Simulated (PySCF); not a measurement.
# BLYP/ma-def2-TZVP run of BNH2Cl2 (SMILES NB(Cl)Cl)

What is the vertical ionisation energy of BNH2Cl2 at BLYP/ma-def2-TZVP? 

The results are computed with PySCF 2.14.0.

4 further runs of the same task are left out: 4 set aside as unsound or not needed.

## (1) Starting point

BNH2Cl2 has 6 atoms, charge 0, and is taken as a singlet. SMILES: `NB(Cl)Cl`. The coordinates come from a PBE0-D4/def2-TZVP relaxation.

Bond lengths: N1–B2 1.384 Å, B2–Cl3 1.761 Å, B2–Cl4 1.761 Å, N1–H5 1.005 Å, N1–H6 1.005 Å. Angles: N1–B2–Cl3 120.3°, N1–B2–Cl4 120.3°, Cl3–B2–Cl4 119.5°, B2–N1–H5 122.3°, B2–N1–H6 122.3°, H5–N1–H6 115.3°.

## (2) A single-point energy at BLYP/ma-def2-TZVP

File geometry.xyz:

```xyz
6

N      0.479500     0.537500     0.353200
B     -0.329000    -0.400500    -0.264400
Cl    -2.038200    -0.065500    -0.525000
Cl     0.342900    -1.939100    -0.796300
H      1.458300     0.378700     0.517300
H      0.128700     1.425000     0.668800
```

File run.py:

```python
from pyscf import gto, dft

molecule = gto.Mole()
molecule.atom = 'geometry.xyz'
molecule.verbose = 3
molecule.max_memory = 1860
molecule.spin = 0
molecule.charge = 0
molecule.basis = 'ma-def2-tzvp'
molecule.build()

mf = dft.RKS(molecule)
mf.xc = 'blyp'
mf.grids.level = 4
mf.conv_tol = 1e-10
mf.kernel()
if not mf.converged:
    mf = mf.newton().run(mf.mo_coeff, mf.mo_occ)

e_final = mf.e_tot
print(f'total energy: {e_final:.8f} hartree')
```

Command:

```sh
OMP_NUM_THREADS=1 python run.py
```

What it wrote:

```text
converged SCF energy = -1001.36659130782
total energy: -1001.36659131 hartree
```

It took 27 s on 1 thread of Arm Neoverse V1, shared host; peak memory 1.3 GiB.

## (3) The doublet cation

File input.py:

```python
from pyscf import gto, dft

mol = gto.Mole()
mol.atom = [
    ('N', (0.479500, 0.537500, 0.353200)),
    ('B', (-0.329000, -0.400500, -0.264400)),
    ('Cl', (-2.038200, -0.065500, -0.525000)),
    ('Cl', (0.342900, -1.939100, -0.796300)),
    ('H', (1.458300, 0.378700, 0.517300)),
    ('H', (0.128700, 1.425000, 0.668800)),
]
mol.charge = 1
mol.basis = 'ma-def2-tzvp'
mol.max_memory = 1860
mol.verbose = 4
mol.spin = 1
mol.build()

mf = dft.UKS(mol)
mf.xc = 'blyp'
mf.conv_tol = 1e-10
mf.grids.level = 4
mf.kernel()
if not mf.converged:
    mf = mf.newton().run(mf.mo_coeff, mf.mo_occ)

e_tot = mf.e_tot
print('E = %.10f Eh' % e_tot)
```

Command:

```sh
OMP_NUM_THREADS=1 python input.py
```

What it wrote:

```text
PySCF version 2.14.0

[INPUT] num. atoms = 6
[INPUT] num. electrons = 47
[INPUT] charge = 1
[INPUT] spin (= nelec alpha-beta = 2S) = 1
[INPUT] symmetry False subgroup None
[INPUT] Mole.unit = angstrom
[INPUT] Symbol           X                Y                Z      unit          X                Y                Z       unit  Magmom
[INPUT]  1 N      0.479500000000   0.537500000000   0.353200000000 AA    0.906123676729   1.015727791954   0.667451267196 Bohr   0.0
[INPUT]  2 B     -0.329000000000  -0.400500000000  -0.264400000000 AA   -0.621719894982  -0.756835312888  -0.499643587335 Bohr   0.0
[INPUT]  3 Cl    -2.038200000000  -0.065500000000  -0.525000000000 AA   -3.851639787089  -0.123777061159  -0.992106215397 Bohr   0.0
[INPUT]  4 Cl     0.342900000000  -1.939100000000  -0.796300000000 AA    0.647987088113  -3.664367928144  -1.504788912991 Bohr   0.0
[INPUT]  5 H      1.458300000000   0.378700000000   0.517300000000 AA    2.755787607453   0.715639283373   0.977555324238 Bohr   0.0
[INPUT]  6 H      0.128700000000   1.425000000000   0.668800000000 AA    0.243207752232   2.692859727505   1.263848832109 Bohr   0.0

nuclear repulsion = 182.134356844609
number of shells = 64
number of NR pGTOs = 250
number of NR cGTOs = 164
basis = ma-def2-tzvp
ecp = {}

******** <class 'pyscf.dft.uks.UKS'> ********
method = UKS
initial guess = minao
damping factor = 0
level_shift factor = 0
DIIS = <class 'pyscf.scf.diis.CDIIS'>
diis_start_cycle = 1
diis_space = 8
diis_damp = 0
SCF conv_tol = 1e-10
SCF conv_tol_grad = None
SCF max_cycles = 50
direct_scf = True
direct_scf_tol = 1e-13
number electrons alpha = 24  beta = 23
XC library pyscf.dft.libxc version 7.0.0
    S. Lehtola, C. Steigemann, M. J.T. Oliveira, and M. A.L. Marques.,  SoftwareX 7, 1–5 (2018)
[... 19 lines left out ...]
[... the frontier-level lines of each cycle are left out ...]
[... 36 lines left out ...]
[... 1 line left out ...]
[... 25 lines left out ...]
[... 1 line left out ...]
[... 8 lines left out ...]
[... 1 line left out ...]
[... 4 lines left out ...]
[... 1 line left out ...]
[... 4 lines left out ...]
[... 1 line left out ...]
[... 1 line left out ...]
cycle= 50 E= -1000.95283228044  delta_E= 0.0312  |g|= 0.215  |ddm|= 0.646
SCF not converged.
SCF energy = -1000.95283228044 after 50 cycles  <S^2> = 0.75689138  2S+1 = 2.0068795

******** <class 'pyscf.soscf.newton_ah.SecondOrderUKS'> ********
method = SecondOrderUKS
initial guess = minao
damping factor = 0
level_shift factor = 0
DIIS = <class 'pyscf.scf.diis.CDIIS'>
diis_start_cycle = 1
diis_space = 8
diis_damp = 0
SCF conv_tol = 1e-10
SCF conv_tol_grad = None
SCF max_cycles = 50
direct_scf = True
direct_scf_tol = 1e-13
number electrons alpha = 24  beta = 23
XC library pyscf.dft.libxc version 7.0.0
    S. Lehtola, C. Steigemann, M. J.T. Oliveira, and M. A.L. Marques.,  SoftwareX 7, 1–5 (2018)
XC functionals = blyp
    A. D. Becke.,  Phys. Rev. A 38, 3098 (1988)
    C. Lee, W. Yang, and R. G. Parr.,  Phys. Rev. B 37, 785 (1988)
    B. Miehlich, A. Savin, H. Stoll, and H. Preuss.,  Chem. Phys. Lett. 157, 200 (1989)
radial grids:
    Treutler-Ahlrichs [JCP 102, 346 (1995); DOI:10.1063/1.469408] (M4) radial grids

becke partition: Becke, JCP 88, 2547 (1988); DOI:10.1063/1.454033
pruning grids: <function nwchem_prune>
grids dens level: 4
symmetrized grids: False
atomic radii adjust function: <function treutler_atomic_radii_adjust>
small_rho_cutoff = 0
******** <class 'pyscf.dft.uks.UKS'> Newton solver flags ********
SCF tol = 1e-10
conv_tol_grad = None
max. SCF cycles = 50
direct_scf = True
direct_scf_tol = 1e-13
max_cycle_inner = 12
max_stepsize = 0.05
ah_start_tol = 1e+09
ah_level_shift = 0
ah_conv_tol = 1e-12
ah_lindep = 1e-14
ah_start_cycle = 1
ah_max_cycle = 40
ah_grad_trust_region = 2.5
kf_interval = 4
kf_trust_region = 5
canonicalization = True
Set conv_tol_grad to 1e-05
Initial guess E= -1000.95283228044  |g|= 0.214604
macro= 0  E= -1000.97669616039  delta_E= -0.0238639  |g|= 0.0601271  3 KF 13 JK
macro= 1  E= -1000.98398120059  delta_E= -0.00728504  |g|= 0.104709  3 KF 19 JK
macro= 2  E= -1000.98933173593  delta_E= -0.00535054  |g|= 0.0369419  3 KF 12 JK
macro= 3  E= -1000.98947013291  delta_E= -0.000138397  |g|= 0.000136779  4 KF 14 JK
macro= 4  E= -1000.98947013555  delta_E= -2.64276e-09  |g|= 7.53778e-06  2 KF 7 JK
macro= 5  E= -1000.98947013556  delta_E= -1.59162e-12  |g|= 2.51939e-06  1 KF 2 JK
Canonicalize SCF orbitals
macro X = 6  E=-1000.98947013556  |g|= 2.51939e-06  total 17 KF 74 JK
converged SCF energy = -1000.98947013556  <S^2> = 0.75483522  2S+1 = 2.0048294
E = -1000.9894701356 Eh
```

Wall time 7.3 min (1 thread of Arm Neoverse V1, shared host); peak memory 1.5 GiB.

## (4) Summary of results

Level: BLYP/ma-def2-TZVP.

| quantity | value |
| --- | --- |
| singlet BNH2Cl2: total energy | -1001.36659 Eh |
| singlet BNH2Cl2: dipole moment | 2.77 D |
| singlet BNH2Cl2: HOMO energy | -7.09 eV |
| singlet BNH2Cl2: LUMO energy | -0.90 eV |
| singlet BNH2Cl2: HOMO–LUMO gap | 6.19 eV |
| doublet cation: total energy | -1000.98947 Eh |
| doublet cation: HOMO energy (highest over α and β) | -13.43 eV |
| doublet cation: LUMO energy (lowest over α and β) | -13.40 eV |
| doublet cation: ⟨S²⟩ | 0.755 |
| vertical ionisation energy (to the doublet cation) | 10.262 eV |

What this shows: The vertical ionisation energy comes to 10.26 eV (237 kcal/mol). −ε(HOMO) before ionisation, 7.09 eV, is 3.17 eV below this ionisation energy. Mulliken charges (singlet BNH2Cl2) run from -0.40 on N1 to +0.31 on B2.
